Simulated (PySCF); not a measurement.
# C7H5FO2: geometry, NMR shifts, spin-spin couplings and electronic excitations

Aim: predict the NMR shifts, spin-spin couplings and electronic excitations of C7H5FO2 (`O=C(O)c1cccc(F)c1`).

The runs use PySCF 2.14.0, with density-fitted response routines of our own; the level of theory stands in each step. All values are computed, except where a source is named. Atoms count from 0, in the outputs and in this text.

## 1. Starting geometry

15 atoms, charge 0, multiplicity 1; geometry from: GFN2-xTB.

Bonds of the start (Å): O0–C1 1.20, C1–O2 1.34, C1–C3 1.48, C3–C4 1.39, C4–C5 1.38, C5–C6 1.39, C6–C7 1.38, C7–F8 1.35, C7–C9 1.38, C9–C3 1.39, O2–H10 0.97, C4–H11 1.08, C5–H12 1.08, C6–H13 1.08, C9–H14 1.08.

## 2. Geometry optimisation at PBE0-D3(BJ)/def2-SVP

The job: settings as JSON, then the geometry in Å.

```
{"job": {"xc": "PBE0", "basis": "def2-SVP", "d3": "d3bj", "grid": 1, "kind": "geom"}, "charge": 0, "multiplicity": 1}
O      2.685067    -1.222956    -0.380507
C      2.079196    -0.200921    -0.179629
O      2.696931     0.980477    -0.042910
C      0.604425    -0.108976    -0.060197
C     -0.144841    -1.276955    -0.184910
C     -1.522504    -1.233432    -0.079881
C     -2.166180    -0.028184     0.148056
C     -1.405217     1.122682     0.268488
F     -2.030753     2.295377     0.489804
C     -0.027932     1.109475     0.168919
H      3.655778     0.862885    -0.130012
H      0.374793    -2.205893    -0.362055
H     -2.102006    -2.138357    -0.177187
H     -3.239771     0.031413     0.233544
H      0.538601     2.021356     0.266565
```

**Question.** This job is followed by: GIAO PBE0/pcSseg-1 NMR shielding, non-relativistic, gas phase; B3LYP/pcJ-1 indirect spin-spin coupling, non-relativistic, gas phase; TDDFT CAM-B3LYP/def2-SVPD, vertical, gas phase, core orbitals frozen in the response; GIAO CAM-B3LYP/pcSseg-1 NMR shielding, non-relativistic, gas phase. Predict these results of the whole session: point group; rotational constants (main isotopes); 13C shifts against TMS (PBE0/pcSseg-1); 1H shifts against TMS (PBE0/pcSseg-1); 17O shifts against H2O (PBE0/pcSseg-1); 19F shifts against CFCl3 (PBE0/pcSseg-1); largest coupling of the table (B3LYP/pcJ-1); lowest singlet (CAM-B3LYP/def2-SVPD); brightest single state of those computed; lowest triplet; vertical ionisation energy (ΔSCF); vertical electron affinity (ΔSCF); range of the shift of O0.

**Answer**, as computed:

```
                                   quantity                                                value
                                point group                                                   Cs
       rotational constants (main isotopes)                                 2.65, 0.94, 0.69 GHz
     13C shifts against TMS (PBE0/pcSseg-1)  169.9, 167.9, 135.2, 134.4, 132.7, 126.2, 122.4 ppm
      1H shifts against TMS (PBE0/pcSseg-1)                     8.24, 7.89, 7.59, 7.37, 5.94 ppm
     17O shifts against H2O (PBE0/pcSseg-1)                                     412.3, 200.6 ppm
   19F shifts against CFCl3 (PBE0/pcSseg-1)                                           -111.0 ppm
   measured, and computed on the same scale                              F8 δ -112.5, -111.0 ppm
largest coupling of the table (B3LYP/pcJ-1)                             1J(C,F) C7–F8, -316.2 Hz
       lowest singlet (CAM-B3LYP/def2-SVPD)                          4.97 eV (249 nm), f = 0.045
   brightest single state of those computed                          state 4, 6.71 eV, f = 0.456
                             lowest triplet                                              3.78 eV
          vertical ionisation energy (ΔSCF)                                              9.56 eV
          vertical electron affinity (ΔSCF)                                              0.10 eV
                   range of the shift of O0                                   412.3 to 418.9 ppm
```

What this shows: At PBE0/pcSseg-1: Shielding is most anisotropic at O0 (span 583 ppm, paramagnetic term -480 ppm). The one measured 19F shift is missed by +1.5 ppm (computed less measured, unscaled). Vibration, temperature and solvent are missing from the calculation, and it holds one conformer, so part of the miss against the measured shifts is not the functional's. Of the pairs tabulated at B3LYP/pcJ-1, C7–F8 couples most strongly (-316.2 Hz; Fermi contact -308.2 Hz). Couplings across rotatable bonds belong to this one conformer; where others are populated, the observed values are averages. The first singlet state (HOMO→LUMO 0.78, HOMO−1→LUMO+1 0.13) lies at 4.97 eV and is weak; of the 10 states computed, the strongest absorption comes from state 4 at 6.71 eV. The lowest triplet lies 1.20 eV below the lowest singlet (triplets in Tamm-Dancoff, singlets in full TDDFT). In ppm, O0 moves most: its shift spreads over 6.6 ppm, from 412.3 (PBE0/pcSseg-1) to 418.9 (CAM-B3LYP/pcSseg-1). Part of that comes from the computed reference.

**Sources of the measured values.**

G. Saielli, R. Bini, A. Bagno, Computational 19F NMR. 2. Organic compounds, RSC Adv. 2014, ESI (exp. from Berger-Braun-Kalinowski 1994 and Everett 1995) reports: 19F shift of F8 against CFCl3 (phase not stated) -112.5 ppm.

Wall time of the runs with 15 atoms in the input: PBE0/pcSseg-1 NMR shielding, 28 s; CAM-B3LYP/pcSseg-1 NMR shielding, 37 s; B3LYP/pcJ-1 indirect spin-spin coupling, 70 s; PBE0-D3(BJ)/def2-SVP geometry optimisation, 2 min; TDDFT CAM-B3LYP/def2-SVPD, 6.1 min. They ran on one thread (processor not recorded). Each time covers all that its run computed.
